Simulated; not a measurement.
# CuH4 (quartet): one geometry, many settings

Aim: run CuH4 (quartet) at one geometry under a spread of methods and options, and see what each costs and gives.

Computed with an electronic-structure code, Gaussian basis. Level: the settings change from run to run.

25 further runs of the same task are left out: 5 for a known fault of the program, 11 that didn't finish, 9 set aside as unsound or not needed.

### Step 1. What is computed

The geometry is a PBE0/def2-TZVP stationary point (not a proven minimum) of the parent state, kept for this charge and spin.

5 atoms, charge 0, spin multiplicity 4.

Atoms are counted from 1 here; the program's logs count them from 0.

Bond lengths: Cu1–H2 1.572 Å, Cu1–H3 1.572 Å, Cu1–H4 1.572 Å, Cu1–H5 1.572 Å. Angles: H2–Cu1–H3 35.7°, H2–Cu1–H4 144.3°, H2–Cu1–H5 180.0°, H3–Cu1–H4 180.0°, H3–Cu1–H5 144.3°, H4–Cu1–H5 35.7°.

### Step 2. CCSD/STO-3G

The input, in.yaml:

```yaml
crystal:
  periodic: [false, false, false]
  atoms:
    - {symbol: Cu, position_ang: [0.000000, 0.000000, 0.000000]}
    - {symbol: H, position_ang: [0.000000, 0.481552, 1.496401]}
    - {symbol: H, position_ang: [0.000000, -0.481552, 1.496401]}
    - {symbol: H, position_ang: [0.000000, 0.481552, -1.496401]}
    - {symbol: H, position_ang: [0.000000, -0.481552, -1.496401]}
basis:
  gaussian: {orbitals: STO-3G}
magnetization: {spin_polarized: true, initial_magnetization: 3}
hamiltonian: {xc: {name: B3LYP}}
correlation: {method: ccsd, electrons: outside_noble_gas}
accuracy: high
```

The run is started by

```bash
$ dft run in.yaml --threads 1 --pin off --events-out ev --progress --plain --max-ram 2393MiB
```

Log:

```text
Functional definition: B3LYP
  name "B3LYP"
  cite "Stephens, Devlin, Chabalowski & Frisch, J. Phys. Chem. 98, 11623 (1994) doi:10.1021/j100096a001"
  cite "Becke, Phys. Rev. A 38, 3098 (1988) doi:10.1103/PhysRevA.38.3098"
  cite "Lee, Yang & Parr, Phys. Rev. B 37, 785 (1988) doi:10.1103/PhysRevB.37.785"
  cite "Vosko, Wilk & Nusair, Can. J. Phys. 58, 1200 (1980) doi:10.1139/p80-159"
  parameter a0 = 0.2
  parameter ax = 0.72
  parameter ac = 0.81
  exchange = (1 - a0 - ax)*slater_x + ax*b88_x + a0*exact_x
  correlation = (1 - ac)*vwn_rpa_c + ac*lyp_c
289 factors; integrals over basis functions are off by at most 7.3e-9 eV
mean field evaluation 1: about -43710.1912 eV, gradient 1.2e2 eV
mean field evaluation 2: about -43710.8987 eV, gradient 1.2e2 eV
mean field evaluation 4: about -44106.0114 eV, gradient 1.2e2 eV
mean field evaluation 8: about -44106.0110 eV, gradient 1.2e2 eV
mean field evaluation 16: about -44186.5004 eV, gradient 9.3e-1 eV
mean field evaluation 32: about -44186.8212 eV, gradient 1.7e-8 eV
mean field evaluation 64: about -44186.8017 eV, gradient 4.2e-1 eV
mean field evaluation 96: about -44092.3374 eV, gradient 5.3e1 eV
mean field evaluation 128: about -44117.2932 eV, gradient 5.0e1 eV
mean field -44186.82115293 eV, -1623.8357264671 hartree, gradient 4.2e-9 eV, S^2 3.759760; 8 other end points of the search recorded, 0 dependent functions left out
9 core orbitals not correlated: weight in the atoms' cores, before any rotation towards them, 0.992 or more for the frozen orbitals, at most 0.008 for the correlated occupied ones
reference -44150.03488947 eV, -1622.4838562197 hartree; 9, 6 occupied and 4, 7 virtual orbitals, 289 factors
second order -2.18572169 eV of doubles, -0.66241189 eV of singles
cycle   1  -2.58487075 eV  change    1.6e-1 eV  update   1.1e-1
cycle   2  -2.88707456 eV  change   -3.0e-1 eV  update   4.9e-2
cycle   3  -3.03446371 eV  change   -1.5e-1 eV  update   2.4e-2
cycle   4  -3.06247068 eV  change   -2.8e-2 eV  update   9.5e-3
cycle   5  -3.06628709 eV  change   -3.8e-3 eV  update   6.0e-3
cycle   6  -3.07700448 eV  change   -1.1e-2 eV  update   4.8e-3
cycle   7  -3.08515603 eV  change   -8.2e-3 eV  update   4.0e-3
cycle   8  -3.08936213 eV  change   -4.2e-3 eV  update   3.6e-3
cycle   9  -3.09804874 eV  change   -8.7e-3 eV  update   3.3e-3
cycle  10  -3.10993276 eV  change   -1.2e-2 eV  update   3.0e-3
cycle  11  -3.12210223 eV  change   -1.2e-2 eV  update   2.3e-3
cycle  12  -3.13399295 eV  change   -1.2e-2 eV  update   1.7e-3
cycle  13  -3.13714907 eV  change   -3.2e-3 eV  update   7.7e-4
cycle  14  -3.13854422 eV  change   -1.4e-3 eV  update   4.5e-4
cycle  15  -3.13927252 eV  change   -7.3e-4 eV  update   3.0e-4
cycle  16  -3.13954136 eV  change   -2.7e-4 eV  update   1.9e-4
cycle  17  -3.13956403 eV  change   -2.3e-5 eV  update   1.4e-4
cycle  18  -3.13968407 eV  change   -1.2e-4 eV  update   9.5e-5
cycle  19  -3.13972971 eV  change   -4.6e-5 eV  update   5.5e-5
cycle  20  -3.13981868 eV  change   -8.9e-5 eV  update   2.8e-5
cycle  21  -3.13983984 eV  change   -2.1e-5 eV  update   1.8e-5
cycle  22  -3.13985132 eV  change   -1.1e-5 eV  update   1.2e-5
cycle  23  -3.13985444 eV  change   -3.1e-6 eV  update   8.4e-6
cycle  24  -3.13985087 eV  change    3.6e-6 eV  update   6.4e-6
cycle  25  -3.13985021 eV  change    6.6e-7 eV  update   5.1e-6
cycle  26  -3.13985197 eV  change   -1.8e-6 eV  update   4.4e-6
cycle  27  -3.13986040 eV  change   -8.4e-6 eV  update   4.1e-6
cycle  28  -3.13987463 eV  change   -1.4e-5 eV  update   3.5e-6
cycle  29  -3.13989382 eV  change   -1.9e-5 eV  update   2.6e-6
cycle  30  -3.13990651 eV  change   -1.3e-5 eV  update   1.6e-6
cycle  31  -3.13991044 eV  change   -3.9e-6 eV  update   7.4e-7
cycle  32  -3.13991160 eV  change   -1.2e-6 eV  update   4.7e-7
cycle  33  -3.13991231 eV  change   -7.1e-7 eV  update   2.8e-7
cycle  34  -3.13991380 eV  change   -1.5e-6 eV  update   1.9e-7
cycle  35  -3.13991281 eV  change    9.9e-7 eV  update   1.2e-7
cycle  36  -3.13991337 eV  change   -5.6e-7 eV  update   7.2e-8
cycle  37  -3.13991304 eV  change    3.3e-7 eV  update   7.0e-8
cycle  38  -3.13991305 eV  change   -1.0e-8 eV  update   8.9e-8
cycle  39  -3.13991285 eV  change    2.0e-7 eV  update   5.8e-8
cycle  40  -3.13991271 eV  change    1.5e-7 eV  update   3.5e-8
cycle  41  -3.13991254 eV  change    1.7e-7 eV  update   2.2e-8
cycle  42  -3.13991258 eV  change   -4.3e-8 eV  update   1.4e-8
cycle  43  -3.13991263 eV  change   -4.6e-8 eV  update   6.9e-9
cycle  44  -3.13991265 eV  change   -1.9e-8 eV  update   4.0e-9
cycle  45  -3.13991264 eV  change    7.6e-9 eV  update   2.7e-9
cycle  46  -3.13991263 eV  change    5.0e-9 eV  update   1.4e-9
cycle  47  -3.13991263 eV  change  -7.1e-10 eV  update  7.3e-10
cycle  48  -3.13991264 eV  change  -8.5e-10 eV  update  3.7e-10
Total energy: -44153.17480211 eV, -1622.5992458807 hartree
```

Run time: 12 s. Hardware: 1 thread of Arm Neoverse V2, shared host.

From the report: ⟨S²⟩ of the determinant 3.760 (pure quartet: 3.75); correlation -3.1399 eV; T1 0.022; largest double amplitude 0.26. The orbitals are Kohn-Sham ones, so correlation energy and T1 don't compare with those on Hartree-Fock orbitals.

### Step 3. CCSD(T) on UHF/STO-3G

in.yaml, as its differences from that of step 2:

```diff
@@ -11,4 +11,5 @@
 magnetization: {spin_polarized: true, initial_magnetization: 3}
-hamiltonian: {xc: {name: B3LYP}}
-correlation: {method: ccsd, electrons: outside_noble_gas}
+correlation: {method: ccsd_t, electrons: valence}
 accuracy: high
+scf: {lower_state_search: light}
+output: {forces: true}
```

The command is unchanged.

Log:

```text
Functional definition: HF
  name "HF"
  cite "Fock, Z. Phys. 61, 126 (1930) doi:10.1007/BF01340294"
  parent pbe
  exchange = exact_x
  correlation = 0
289 factors; integrals over basis functions are off by at most 7.3e-9 eV
mean field evaluation 1: about -44018.0753 eV, gradient 1.3e2 eV
mean field evaluation 2: about -44020.7558 eV, gradient 1.3e2 eV
mean field evaluation 4: about -44019.8749 eV, gradient 1.4e2 eV
mean field evaluation 8: about -44069.2604 eV, gradient 5.2e1 eV
mean field evaluation 16: about -44141.4179 eV, gradient 8.2e0 eV
mean field evaluation 32: about -44148.2350 eV, gradient 1.6e-2 eV
mean field evaluation 64: about -44150.6671 eV, gradient 1.5e-1 eV
mean field evaluation 96: about -44150.2984 eV, gradient 4.2e-3 eV
mean field evaluation 128: about -44018.2477 eV, gradient 1.3e2 eV
mean field evaluation 160: about -44150.6170 eV, gradient 4.4e-1 eV
mean field evaluation 192: about -44149.8989 eV, gradient 8.2e-7 eV
mean field evaluation 224: about -44149.9126 eV, gradient 2.0e-1 eV
mean field evaluation 256: about -44150.5380 eV, gradient 6.9e-1 eV
mean field evaluation 288: about -44150.6344 eV, gradient 3.0e-1 eV
mean field evaluation 320: about -44149.7447 eV, gradient 3.7e0 eV
mean field evaluation 352: about -44133.0316 eV, gradient 4.1e1 eV
mean field evaluation 384: about -44037.2265 eV, gradient 8.5e1 eV
mean field evaluation 416: about -44141.8273 eV, gradient 8.2e0 eV
mean field evaluation 448: about -44142.4064 eV, gradient 2.0e1 eV
mean field evaluation 480: about -44150.2963 eV, gradient 2.2e-1 eV
mean field evaluation 512: about -44149.6505 eV, gradient 4.0e-2 eV
mean field evaluation 544: about -44149.8626 eV, gradient 6.2e-4 eV
mean field evaluation 576: about -44149.7623 eV, gradient 1.9e0 eV
mean field evaluation 608: about -44147.9806 eV, gradient 1.1e0 eV
mean field evaluation 640: about -44147.7463 eV, gradient 2.1e-3 eV
mean field evaluation 672: about -44131.9062 eV, gradient 2.6e1 eV
mean field evaluation 704: about -44035.6078 eV, gradient 8.3e1 eV
mean field evaluation 736: about -44144.8138 eV, gradient 1.6e0 eV
mean field evaluation 768: about -44146.3035 eV, gradient 2.5e-3 eV
mean field evaluation 800: about -44146.2397 eV, gradient 2.6e-1 eV
mean field evaluation 832: about -44131.9225 eV, gradient 4.5e0 eV
mean field evaluation 864: about -44140.9835 eV, gradient 6.2e0 eV
mean field evaluation 896: about -44136.7065 eV, gradient 1.4e0 eV
mean field evaluation 928: about -44132.4830 eV, gradient 5.8e-3 eV
mean field evaluation 960: about -44141.5742 eV, gradient 6.8e0 eV
mean field evaluation 992: about -44079.9796 eV, gradient 3.4e-1 eV
mean field evaluation 1024: about -44011.5215 eV, gradient 4.4e0 eV
mean field evaluation 1056: about -44014.4498 eV, gradient 1.3e0 eV
mean field evaluation 1088: about -44013.8621 eV, gradient 6.6e-1 eV
mean field evaluation 1120: about -44012.7698 eV, gradient 1.4e-2 eV
mean field evaluation 1152: about -44013.1223 eV, gradient 4.5e-2 eV
mean field evaluation 1184: about -44008.9058 eV, gradient 2.7e-1 eV
mean field evaluation 1216: about -44008.3318 eV, gradient 1.8e0 eV
mean field evaluation 1248: about -44013.3838 eV, gradient 3.1e-3 eV
mean field evaluation 1280: about -44146.3570 eV, gradient 9.5e0 eV
mean field evaluation 1312: about -44148.3965 eV, gradient 6.1e-1 eV
mean field evaluation 1344: about -44147.9477 eV, gradient 2.0e-2 eV
mean field evaluation 1376: about -44147.2799 eV, gradient 2.2e0 eV
mean field evaluation 1408: about -44147.4516 eV, gradient 6.2e-4 eV
mean field evaluation 1440: about -44147.6991 eV, gradient 9.1e-4 eV
mean field evaluation 1472: about -44149.6507 eV, gradient 6.9e-4 eV
mean field evaluation 1504: about -44146.4849 eV, gradient 3.7e-1 eV
mean field evaluation 1536: about -44146.3601 eV, gradient 5.0e-2 eV
mean field evaluation 1568: about -44146.5026 eV, gradient 7.2e-1 eV
mean field evaluation 1600: about -44146.1812 eV, gradient 2.7e-5 eV
mean field evaluation 1632: about -44141.3894 eV, gradient 2.7e-2 eV
mean field evaluation 1664: about -44148.1744 eV, gradient 2.4e0 eV
mean field evaluation 1696: about -44149.7912 eV, gradient 3.3e0 eV
mean field evaluation 1728: about -44149.9031 eV, gradient 2.1e-1 eV
mean field evaluation 1760: about -44150.6690 eV, gradient 2.5e-2 eV
mean field evaluation 1792: about -44148.9064 eV, gradient 1.7e-3 eV
mean field evaluation 1824: about -44147.7463 eV, gradient 6.3e-3 eV
mean field evaluation 1856: about -44147.4514 eV, gradient 6.0e-2 eV
mean field evaluation 1888: about -44147.6264 eV, gradient 2.7e-3 eV
mean field evaluation 1920: about -44148.4036 eV, gradient 3.0e-4 eV
mean field evaluation 1952: about -44149.0528 eV, gradient 1.6e-1 eV
mean field evaluation 1984: about -44149.6501 eV, gradient 1.6e-1 eV
mean field evaluation 2016: about -44147.5951 eV, gradient 1.0e-2 eV
mean field evaluation 2048: about -44147.1144 eV, gradient 1.8e-2 eV
mean field evaluation 2080: about -44146.8615 eV, gradient 1.6e-2 eV
mean field evaluation 2112: about -44149.8624 eV, gradient 8.0e-2 eV
mean field evaluation 2144: about -44148.7455 eV, gradient 3.8e0 eV
mean field evaluation 2176: about -44146.8283 eV, gradient 5.9e-3 eV
mean field evaluation 2208: about -44147.7463 eV, gradient 6.1e-4 eV
mean field -44150.66903533 eV, -1622.5071606501 hartree, gradient 3.3e-9 eV, S^2 3.765840; 42 other end points of the search recorded, 0 dependent functions left out
determinant -44150.66903533 eV, -1622.5071606501 hartree, with singles and doubles -44153.34691631 eV, -1622.6055709610 hartree
determinant -44150.50833365 eV, -1622.5012549722 hartree, with singles and doubles -44153.21824104 eV, -1622.6008422321 hartree
determinant -44150.29843515 eV, -1622.4935413446 hartree, with singles and doubles -44153.19479648 eV, -1622.5999806604 hartree
determinant -44149.90766713 eV, -1622.4791808850 hartree, with singles and doubles -44152.38799991 eV, -1622.5703314334 hartree
determinant -44149.89891656 eV, -1622.4788593073 hartree, with singles and doubles -44152.37677672 eV, -1622.5699189886 hartree
determinant -44149.86259249 eV, -1622.4775244224 hartree, with singles and doubles -44152.50189021 eV, -1622.5745168247 hartree
determinant -44149.65069484 eV, -1622.4697373275 hartree, with singles and doubles -44152.56880093 eV, -1622.5769757481 hartree
determinant -44149.05317794 eV, -1622.4477789863 hartree, with singles and doubles -44152.36388320 eV, -1622.5694451603 hartree
determinant -44148.90644008 eV, -1622.4423864693 hartree, with singles and doubles -44151.69284745 eV, -1622.5447850515 hartree
determinant -44148.40360408 eV, -1622.4239075872 hartree, with singles and doubles -44151.00929375 eV, -1622.5196649163 hartree
determinant -44148.24229755 eV, -1622.4179796815 hartree, with singles and doubles -44151.51923766 eV, -1622.5384050092 hartree
determinant -44148.23433221 eV, -1622.4176869606 hartree, with singles and doubles -44151.49114861 eV, -1622.5373727558 hartree
determinant -44147.99314189 eV, -1622.4088233801 hartree, with singles and doubles -44150.69212738 eV, -1622.5080092673 hartree
determinant -44147.94767358 eV, -1622.4071524503 hartree, with singles and doubles -44150.82468595 eV, -1622.5128807050 hartree
determinant -44147.74627215 eV, -1622.3997510843 hartree, with singles and doubles -44150.60618573 eV, -1622.5048509698 hartree
determinant -44147.71456252 eV, -1622.3985857768 hartree, with singles and doubles -44150.80759305 eV, -1622.5122525522 hartree
determinant -44147.69913007 eV, -1622.3980186447 hartree, with singles and doubles -44150.37190997 eV, -1622.4962414946 hartree
determinant -44147.62639881 eV, -1622.3953458202 hartree, with singles and doubles -44150.55634453 eV, -1622.5030193394 hartree
determinant -44147.59510273 eV, -1622.3941957106 hartree, with singles and doubles -44149.88030771 eV, -1622.4781754448 hartree
determinant -44147.54719507 eV, -1622.3924351366 hartree, with singles and doubles -44149.74038935 eV, -1622.4730335398 hartree
determinant -44147.45160869 eV, -1622.3889224019 hartree, with singles and doubles -44150.72743644 eV, -1622.5093068512 hartree
determinant -44147.42443540 eV, -1622.3879238020 hartree, with singles and doubles -44150.14082610 eV, -1622.4877493190 hartree
determinant -44147.23787798 eV, -1622.3810679432 hartree, with singles and doubles -44150.01833901 eV, -1622.4832480012 hartree
determinant -44146.55375595 eV, -1622.3559269223 hartree, with singles and doubles -44149.82556272 eV, -1622.4761636033 hartree
determinant -44150.66903533 eV, -1622.5071606501 hartree, with singles and doubles -44153.41392148 eV, -1622.6080333553 hartree
determinant -44150.50833365 eV, -1622.5012549722 hartree, with singles and doubles -44153.34358360 eV, -1622.6054484860 hartree
determinant -44150.29843515 eV, -1622.4935413446 hartree, with singles and doubles -44153.34014937 eV, -1622.6053222806 hartree
5 core orbitals not correlated: weight in the atoms' cores, before any rotation towards them, 1.000 or more for the frozen orbitals, at most 0.000 for the correlated occupied ones
reference -44150.66903533 eV, -1622.5071606501 hartree; 13, 10 occupied and 4, 7 virtual orbitals, 289 factors
second order -1.86902094 eV of doubles, -0.00000000 eV of singles
cycle   1  -2.74488541 eV  change    7.3e-7 eV  update   6.6e-6
cycle   2  -2.74488190 eV  change    3.5e-6 eV  update   5.8e-6
cycle   3  -2.74488364 eV  change   -1.7e-6 eV  update   3.8e-6
cycle   4  -2.74488420 eV  change   -5.6e-7 eV  update   2.3e-6
cycle   5  -2.74488539 eV  change   -1.2e-6 eV  update   1.6e-6
cycle   6  -2.74488459 eV  change    8.0e-7 eV  update   1.2e-6
cycle   7  -2.74488413 eV  change    4.6e-7 eV  update   8.7e-7
cycle   8  -2.74488283 eV  change    1.3e-6 eV  update   7.3e-7
cycle   9  -2.74488206 eV  change    7.7e-7 eV  update   6.5e-7
cycle  10  -2.74488063 eV  change    1.4e-6 eV  update   6.0e-7
cycle  11  -2.74488069 eV  change   -6.2e-8 eV  update   4.9e-7
cycle  12  -2.74488001 eV  change    6.8e-7 eV  update   4.7e-7
cycle  13  -2.74487898 eV  change    1.0e-6 eV  update   4.4e-7
cycle  14  -2.74487794 eV  change    1.0e-6 eV  update   3.6e-7
cycle  15  -2.74487662 eV  change    1.3e-6 eV  update   2.9e-7
cycle  16  -2.74487581 eV  change    8.1e-7 eV  update   2.1e-7
cycle  17  -2.74487491 eV  change    9.0e-7 eV  update   1.4e-7
cycle  18  -2.74487468 eV  change    2.3e-7 eV  update   8.1e-8
cycle  19  -2.74487465 eV  change    2.8e-8 eV  update   3.0e-8
cycle  20  -2.74487465 eV  change   -2.6e-9 eV  update   1.6e-8
cycle  21  -2.74487466 eV  change   -7.7e-9 eV  update   9.8e-9
cycle  22  -2.74487467 eV  change   -1.1e-8 eV  update   6.0e-9
cycle  23  -2.74487467 eV  change   -3.4e-9 eV  update   2.4e-9
cycle  24  -2.74487467 eV  change   6.8e-10 eV  update   1.3e-9
cycle  25  -2.74487467 eV  change   8.0e-10 eV  update  7.7e-10
cycle  26  -2.74487467 eV  change   2.6e-10 eV  update  5.6e-10
cycle  27  -2.74487467 eV  change   1.1e-10 eV  update  4.3e-10
cycle  28  -2.74487467 eV  change  -2.4e-10 eV  update  3.8e-10
cycle  29  -2.74487467 eV  change  -2.8e-10 eV  update  3.6e-10
cycle  30  -2.74487467 eV  change  -9.1e-10 eV  update  3.3e-10
cycle  31  -2.74487467 eV  change   -1.5e-9 eV  update  2.7e-10
cycle  32  -2.74487468 eV  change   -1.2e-9 eV  update  1.9e-10
perturbative correction -0.17655079 eV, -0.0064881217 hartree
the calculation of the forces begins
Total energy: -44153.59046079 eV, -1622.6145210556 hartree
Atom 0 at     0.000000     0.000000     0.000000 Å, force    -0.000000    -0.000000    -0.000000 eV/Å
Atom 1 at     0.000000     0.481552     1.496401 Å, force    -0.000000     2.655865    -1.056750 eV/Å
Atom 2 at     0.000000    -0.481552     1.496401 Å, force     0.000000    -2.655865    -1.056750 eV/Å
Atom 3 at     0.000000     0.481552    -1.496401 Å, force    -0.000000     2.655865     1.056750 eV/Å
Atom 4 at     0.000000    -0.481552    -1.496401 Å, force     0.000000    -2.655865     1.056750 eV/Å
Dipole moment:    -0.000000    -0.000000     0.000000 e Å
```

Run time: 7.5 s. Hardware: 1 thread of Arm Neoverse V2, shared host.

From the report: ⟨S²⟩ of the determinant 3.766 (pure quartet: 3.75); correlation -2.9214 eV; T1 0.025; largest double amplitude 0.22.

(Continued in part 2 of 2.)
